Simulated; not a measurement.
# Cu: an energy map of one atom, part 2 of 2

The task, for Cu: map the energy of atom 1 (Cu) over a plane.

DFT PBEsol, scalar-relativistic, plane waves, PAW.

## 12. p = 0.000, q = -0.100

The input, input.yaml:

```yaml
crystal:
  lattice:
    - [2.5340966698, 0.0, 0.0]
    - [-1.2670483349, 2.1945920917, 0.0]
    - [0.0, 0.0, 4.112571]
  atoms:
    - { symbol: Cu, position: [0.3333333333, 0.6666666667, 0.2256843104] }
    - { symbol: Cu, position: [0.6666666667, 0.3333333333, 0.75] }
basis:
  ecutwfc: 420
kpoints:
  mp_grid: { grid: [24, 24, 12] }
hamiltonian:
  xc: pbesol
scf:
  occupations: { method: gaussian, width: 0.15 }
output:
  forces: true
  stress: true
  eigenvalues: true
  write_density: true
  write_potential: true
  elf: true
  volumetric_format: npy
```

Command:

```bash
dft run input.yaml --threads 1 --pin off --max-ram 2560MiB --backend cpu --events-out ev --progress --plain --runs-dir out
```

What it wrote, shortened:

```text
Warning: RAYON_NUM_THREADS=1 ignored (pool sized by the plan → 1); use --threads N
[...]
Pseudopotentials: kind: paw
Pseudopotential: Cu, paw, valence charge 19, recommended cutoff 420 eV (normal), Cu.paw
Functional definition: PBEsol
[...]
Crystal: 2 atoms, lattice volume = 22.871 Å³
Basis set: ecut = 420 eV, 451 PW (Γ), exchange–correlation on 36×36×60 points (8 copies of the dense FFT grid, shifted against one another)
Bands: 23, of which v1, the nominal top of the filled ones, is band 19 counted from 1 (18 counted from 0)
Symmetry: 12 space group operations
Space group: P-3m1 (ITA 164), of the structure as read, at distance tolerance 2.8e-5 Å
k-points: 667 of 6912
[...]
SCF iter   1: F=—  HF=-13177.503199 eV  |F-HF|=—  |Δ(HF+E_count)|=         —  Δρ=2.17e-2  dr2=5.56e-2  ethr=1.77e-3  ⟨swp⟩=4.8  Hψ=56048  notcnv=0
[...]
SCF iter   6: F=-13177.490633 eV  HF=-13177.490633 eV  |F-HF|=1.32e-8  |Δ(HF+E_count)|=   4.96e-7  Δρ=1.01e-5  dr2=6.80e-9  ethr=2.63e-10  ⟨swp⟩=9.3  Hψ=110012  notcnv=0
[...]
SCF converged after 6 iterations
Free energy (F): -13177.490633 eV
[...]
E sigma→0 (E₀):  -13177.487381 eV
Entropy (-TS):   -0.006504 eV (-3.252 meV/atom)
Fermi energy:    17.261809 eV
[...]
--- Forces (eV/Å), atoms counted from 1 ---
  atom   1  Cu     0.00000000     0.00000000     0.79972350
  atom   2  Cu    -0.00000000    -0.00000000    -0.79972350
[...]
--- Stress (GPa, compression-positive) ---
       -1.441893      -0.000000      -0.000000
       -0.000000      -1.441893       0.000000
       -0.000000       0.000000       1.451758
  P = ⅓ Tr σ = -0.4773 GPa (-4.773 kbar)
--- Band table (eV; the first three rows and the last of 667) ---
  k-point 0: bands = ["-95.0470", "-95.0285", "-52.6296", "-52.5213", "-52.5213", "-52.5000", "-52.5000", "-52.4972", "7.5828", "11.9848", "14.2038", "14.2232", "14.2232", "14.4213", "14.4213", "14.7800", "14.7800", "15.5805", "15.5805", "16.2049", "21.2354", "38.7829", "39.2054"]
[...]
```

Run time: 47 s. Hardware: 1 thread of Intel Xeon at 2.50GHz (Skylake/Cascade Lake), shared host; peak memory 0.55 GiB.

Density in a lattice plane of the grid's cell (edges 2.53 and 4.11 Å, at 0.333 of the third edge), which holds Cu.

Ten even steps from '0' (0.20 e/Å³) to '9' (53.99 e/Å³):
```
00000000000000
00000000000000
00000000122100
00000002466310
00000002699510
00000002476310
00000000122100
00000000000000
00000000000000
00000000000000
00000000000000
00000000000000
00000000000000
00000000000000
00000000000000
00000000000000
00000000000000
00000000000000
00000000000000
00000000000000
```
Columns run along the first of these edges and rows up along the second, over one cell in 14 and 20 even steps from the bottom left corner. Atoms in the plane (fractional): Cu at (0.67, 0.75).

ELF in the same plane.

Ten even steps from '0' (0.16) to '9' (0.88):
```
01111000000000
00110000011000
00100001343210
00000013688520
00000014799630
00000013688520
00000001344210
00100000011000
00110000000000
00000000000000
00000001000010
00000001111110
00000000111100
00000000111100
00000000111100
00000000111100
00000000111100
00000001111110
00000011111110
10000000000000
```
Columns run along the first of these edges and rows up along the second, over one cell in 14 and 20 even steps from the bottom left corner. Atoms in the plane (fractional): Cu at (0.67, 0.75).

Both are smooth fields of the valence electrons: close to the nuclei they are not physical.

## 13. p = 0.100, q = -0.200

input.yaml, as its differences from that of step 12:

```diff
@@ -6,3 +6,3 @@
   atoms:
-    - { symbol: Cu, position: [0.3333333333, 0.6666666667, 0.2256843104] }
+    - { symbol: Cu, position: [0.3561166105, 0.7122332211, 0.2013686207] }
     - { symbol: Cu, position: [0.6666666667, 0.3333333333, 0.75] }
```

Command:

```bash
dft run input.yaml --threads 1 --pin off --max-ram 2560MiB --backend cpu --events-out ev --progress --plain --runs-dir out
```

What it wrote, shortened:

```text
[...]
SCF converged after 6 iterations
Free energy (F): -13177.356233 eV
[...]
E sigma→0 (E₀):  -13177.353076 eV
Entropy (-TS):   -0.006312 eV (-3.156 meV/atom)
Fermi energy:    17.270862 eV
[...]
--- Forces (eV/Å), atoms counted from 1 ---
  atom   1  Cu     0.00000000    -0.23255624     1.71823410
  atom   2  Cu     0.00000000     0.23255624    -1.71823410
[...]
--- Stress (GPa, compression-positive) ---
       -0.691999       0.000000       0.000000
        0.000000       2.722831      -2.010155
        0.000000      -2.010154       7.363355
  P = ⅓ Tr σ = 3.1314 GPa (31.314 kbar)
--- Band table (eV; the first three rows and the last of 1814) ---
  k-point 0: bands = ["-95.0660", "-95.0413", "-52.6640", "-52.5501", "-52.5283", "-52.5154", "-52.5086", "-52.5075", "7.5605", "11.9230", "14.1262", "14.1489", "14.1819", "14.2909", "14.3551", "14.7527", "14.9316", "15.5061", "15.7020", "16.3241", "21.1258", "38.5546", "39.2734"]
[...]
```

It took 2 min on 1 thread of Intel Xeon at 2.50GHz (Skylake/Cascade Lake), shared host; peak memory 0.97 GiB.

Axes a, b and c in the maps are those of this run's conventional cell (a, b, c = 4.389, 2.534, 4.113 Å).

Density in a lattice plane of the grid's cell (edges 4.39 and 4.11 Å, at 0.000 of the third edge), which holds Cu.

Ten even steps from '0' (0.13 e/Å³) to '9' (55.29 e/Å³):
```
000000000000000000000000
000000000000000010000000
000000000000001343100000
000000000000003797310000
000000000000003797310000
000000000000001343100000
000000000000000010000000
000000000000000000000000
000000000000000000000000
000000000000000000000000
000000000000000000000000
000000001100000000000000
000000124421000000000000
000000259952000000000000
000000148851000000000000
000000023320000000000000
000000000000000000000000
000000000000000000000000
```
Columns run along the first of these edges and rows up along the second, over one cell in 24 and 18 even steps from the bottom left corner. Atoms in the plane (fractional): Cu at (0.36, 0.20), Cu at (0.67, 0.75).

ELF in the same plane.

Ten even steps from ' ' (0.15) to '@' (0.88):
```
..............                              ....
......................      ..........        ..
..............::::....    ..::++**++--..      ..
....................      ..++%%@@%%++::      ..
......    ..........      ..++%%@@%%++::      ..
....................      ..--++**++--..      ..
......................      ........          ..
......................                        ..
............                                ....
......                                ..........
......                      ....................
....          ..::::..        ..................
....        ::==****==::      ..................
....      ..--##@@@@##--..    ..........    ....
....      ..--**@@@@##--..    ..................
....        ..--++++--..      ..::::............
......        ........      ....................
........                              ..........
```
Columns run along the first of these edges and rows up along the second, over one cell in 24 and 18 even steps from the bottom left corner. Atoms in the plane (fractional): Cu at (0.36, 0.20), Cu at (0.67, 0.75).

Both are smooth fields of the valence electrons: close to the nuclei they are not physical.

## 14. Results of the scan

Energy above the undisturbed cell in eV/cell; points alike by symmetry are filled in, and a dash was not computed:

| p \ q | -0.200 | -0.100 | 0.000 | 0.100 | 0.200 |
| --- | --- | --- | --- | --- | --- |
| -0.200 | 0.196 | 0.066 | 0.024 | 0.066 | 0.196 |
| -0.100 | 0.172 | – | 0.007 | – | 0.172 |
| 0.000 | 0.163 | 0.040 | 0.000 | 0.040 | 0.163 |
| 0.100 | 0.174 | – | – | – | 0.174 |
| 0.200 | 0.211 | – | 0.035 | – | 0.211 |

Pressure in GPa:

```csv
p \ q,-0.200,-0.100,0.000,0.100,0.200
-0.200,3.5,0.0,-1.1,0.0,3.5
-0.100,3.1,–,-1.5,–,3.1
0.000,2.9,-0.5,-1.6,-0.5,2.9
0.100,3.1,–,–,–,3.1
0.200,3.8,–,-0.9,–,3.8
```

## 15. Results

The summary covers parts 1 to 2.

| quantity | value |
| --- | --- |
| highest point | 0.211 eV/cell at (p, q) = (0.200, -0.200) |
| lowest point away from the origin | 0.007 eV/cell at (-0.100, 0.000) |

**Reading.** The undisturbed cell is the lowest computed point.
